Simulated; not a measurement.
# CH₃BO₂: trial inputs and their diagnosis

Aim: try 3 inputs for CH₃BO₂ as typed, read how each ends, and find what has to change.

Computed with an electronic-structure code, Gaussian basis. Level: the settings change from run to run.

### 1 The molecule

The geometry comes from an earlier relaxation with PBE0-D4 in a triple-zeta def2 set; it is a stationary point, not always the lowest conformer.

SMILES `BC(=O)O`, 7 atoms, charge 0, spin multiplicity 1.

Atoms are counted from 1 here; the program's logs count them from 0.

Bond lengths: B1–C2 1.559 Å, B1–H5 1.191 Å, B1–H6 1.191 Å, C2–O3 1.211 Å, C2–O4 1.331 Å, O4–H7 0.971 Å. Angles: C2–B1–H5 118.9°, C2–B1–H6 118.9°, H5–B1–H6 121.8°, B1–C2–O3 113.6°, B1–C2–O4 122.8°, O3–C2–O4 123.6°, C2–O4–H7 107.5°.

Coordinates:

| atom | x (Å) | y (Å) | z (Å) |
| --- | --- | --- | --- |
| B1 | -0.60314 | 0.93576 | -0.18670 |
| C2 | 0.10868 | -0.43106 | 0.05029 |
| O3 | -0.64648 | -1.37760 | 0.04539 |
| O4 | 1.42219 | -0.53667 | 0.23913 |
| H5 | -0.78370 | 1.30433 | -1.30431 |
| H6 | -1.06037 | 1.51585 | 0.74708 |
| H7 | 1.62392 | -1.47870 | 0.36342 |

### 2 Input 1

Input file in.yaml:

```yaml
crystal:
  periodic: [false, false, false]
  atoms:
    - {symbol: B, position_ang: [-0.603139, 0.935760, -0.186704]}
    - {symbol: C, position_ang: [0.108681, -0.431057, 0.050295]}
    - {symbol: O, position_ang: [-0.646485, -1.377605, 0.045386]}
    - {symbol: O, position_ang: [1.422185, -0.536672, 0.239135]}
    - {symbol: H, position_ang: [-0.783699, 1.304326, -1.304306]}
    - {symbol: H, position_ang: [-1.060367, 1.515845, 0.747077]}
    - {symbol: H, position_ang: [1.623924, -1.478698, 0.363418]}
basis:
  gaussian: {orbitals: def2-mTZVPP, final_grid: {core_spheres: 5, valence_spheres: 4, degree: 11}}
total_charge: -2
magnetization: {spin_polarized: true, initial_magnetization: 0}
hamiltonian: {xc: {name: HF}, pseudopotentials: {relativity: scalar}}
correlation: {method: ccsd_t}
scf: {lower_state_search: light}
```

Started as:

```
> dft run in.yaml --threads 2 --pin off --events-out ev --progress --plain --max-ram 4352MiB
```

Standard output, shortened:

```text
Functional definition: HF
  name "HF"
  cite "Fock, Z. Phys. 61, 126 (1930) doi:10.1007/BF01340294"
  parent pbe
[...]
927 factors; integrals over basis functions are off by at most 1.3e-3 eV
[...]
mean field -5820.00820726 eV, -213.8813566736 hartree, gradient 2.2e-6 eV, S^2 0.379829; 12 other end points of the search recorded, 0 dependent functions left out
determinant -5820.00820726 eV, -213.8813566736 hartree, with singles and doubles -5838.71282932 eV, -214.5687388557 hartree
determinant -5819.60501630 eV, -213.8665396791 hartree, with singles and doubles -5837.85761726 eV, -214.5373103923 hartree
determinant -5819.95992768 eV, -213.8795824317 hartree, with singles and doubles -5838.76489181 eV, -214.5706521169 hartree
4 core orbitals not correlated: weight in the atoms' cores, before any rotation towards them, 1.000 or more for the frozen orbitals, at most 0.000 for the correlated occupied ones
reference -5820.00820726 eV, -213.8813566736 hartree; 12, 12 occupied and 85, 85 virtual orbitals, 927 factors
second order -18.12839021 eV of doubles, -0.00000000 eV of singles
cycle   1  -18.71503425 eV  change   -1.0e-2 eV  update   1.2e-2
[...]
cycle  16  -18.74483814 eV  change   -1.6e-5 eV  update   4.4e-6
perturbative correction -0.79141375 eV, -0.0290839189 hartree
Total energy: -5839.54445915 eV, -214.5993006885 hartree
Relativity: scalar
```

Run time: 64 s. Hardware: 2 threads of Arm Neoverse V1, shared host; peak memory 0.94 GiB.

What is wrong: The run converged, but a converged run isn't a right one. The charge is far from anything that the molecule holds. It asks for charge -2; the species has 0. Its energy belongs to another ion. To mend it, type the charge that the molecule really has.

### 3 Input 2

Input file in.yaml:

```yaml
crystal:
  periodic: [false, false, false]
  atoms:
    - {symbol: B, position_ang: [-0.603139, 0.935760, -0.186704]}
    - {symbol: C, position_ang: [0.108681, -0.431057, 0.050295]}
    - {symbol: O, position_ang: [-0.646485, -1.377605, 0.045386]}
    - {symbol: O, position_ang: [1.422185, -0.536672, 0.239135]}
    - {symbol: Xx, position_ang: [-0.783699, 1.304326, -1.304306]}
    - {symbol: H, position_ang: [-1.060367, 1.515845, 0.747077]}
    - {symbol: H, position_ang: [1.623924, -1.478698, 0.363418]}
basis:
  gaussian: {orbitals: cc-pVDZ}
magnetization: {spin_polarized: true, initial_magnetization: 2}
hamiltonian: {xc: {name: wPBEh}}
scf: {lower_state_search: light}
output: {forces: true}
```

Same command.

Standard output:

```text
Error: YAML parse error: error: line 8 column 16: `Xx` is not an element symbol (H … Og, case-exact)
  --> <input>:8:16
   |
 6 |     - {symbol: O, position_ang: [-0.646485, -1.377605, 0.045386]}
 7 |     - {symbol: O, position_ang: [1.422185, -0.536672, 0.239135]}
 8 |     - {symbol: Xx, position_ang: [-0.783699, 1.304326, -1.304306]}
   |                ^ `Xx` is not an element symbol (H … Og, case-exact)
 9 |     - {symbol: H, position_ang: [-1.060367, 1.515845, 0.747077]}
10 |     - {symbol: H, position_ang: [1.623924, -1.478698, 0.363418]}
   |
```

Run time: 0.05 s. Hardware: 2 threads of Arm Neoverse V1, shared host.

Diagnosis: The program refused the input. An element symbol is wrong. It also asks for charge 0 and multiplicity 3, another species or state than the molecule above. Cure: correct the symbol, and set charge and spin to those of the species named.

### 4 Input 3

Input file in.yaml:

```yaml
crystal:
  periodic: [false, false, false]
  atoms:
    - {symbol: B, position_ang: [-1.139768, 1.768332, -0.352820]}
    - {symbol: C, position_ang: [0.205377, -0.814579, 0.095044]}
    - {symbol: O, position_ang: [-1.221680, -2.603297, 0.085767]}
    - {symbol: O, position_ang: [2.687541, -1.014163, 0.451900]}
    - {symbol: H, position_ang: [-1.480978, 2.464820, -2.464783]}
    - {symbol: H, position_ang: [-2.003803, 2.864533, 1.411771]}
    - {symbol: H, position_ang: [3.068772, -2.794336, 0.686760]}
basis:
  gaussian: {orbitals: def2-TZVP, final_grid: {core_spheres: 20, valence_spheres: 16, degree: 47}, nuclear_model: gaussian}
magnetization: {spin_polarized: true, initial_magnetization: 2}
hamiltonian: {xc: {name: HF}}
correlation: {method: rpa, electrons: outside_noble_gas}
```

The command is unchanged.

Standard output, shortened:

```text
Functional definition: HF
  name "HF"
  cite "Fock, Z. Phys. 61, 126 (1930) doi:10.1007/BF01340294"
  parent pbe
[...]
927 factors; integrals over basis functions are off by at most 1.6e-3 eV
[...]
mean field -5806.21909396 eV, -213.3746161065 hartree, gradient 1.8e-7 eV, S^2 5.407820; 17 other end points of the search recorded, 0 dependent functions left out
4 core orbitals not correlated: weight in the atoms' cores, before any rotation towards them, 1.000 or more for the frozen orbitals, at most 0.000 for the correlated occupied ones
reference -5806.21909396 eV, -213.3746161065 hartree; 12, 10 occupied and 126, 128 virtual orbitals, 927 factors
Total energy: -5823.24797133 eV, -214.0004158070 hartree
```

It took 48 s on 2 threads of Arm Neoverse V1, shared host.

Diagnosis: The run converged, but a converged run isn't a right one. The coordinates are in bohr but typed as ångström. The shortest distance is 1.84 Å (O4–H7), against 0.97 Å in the relaxed molecule. It also asks for charge 0 and multiplicity 3, another species or state than the molecule above. Its energy is no property of the relaxed molecule. Fix: take the coordinates from the file in ångström, and set charge and spin to those of the species named.

### 5 How the tries ended

| input | level | ended | cause | time |
| --- | --- | --- | --- | --- |
| 1 | CCSD(T)/def2-mTZVPP | converged | the charge is far from anything that the molecule holds | 64 s |
| 2 | wPBEh/cc-pVDZ | refused | an element symbol is wrong | 0.05 s |
| 3 | RPA/def2-TZVP | converged | the coordinates are in bohr but typed as ångström | 48 s |

2 converged, 1 refused. A refusal costs next to no computing time. The dangerous case is the input that converges on a wrong geometry, charge, spin, basis or grid: often only a look at the input shows it.
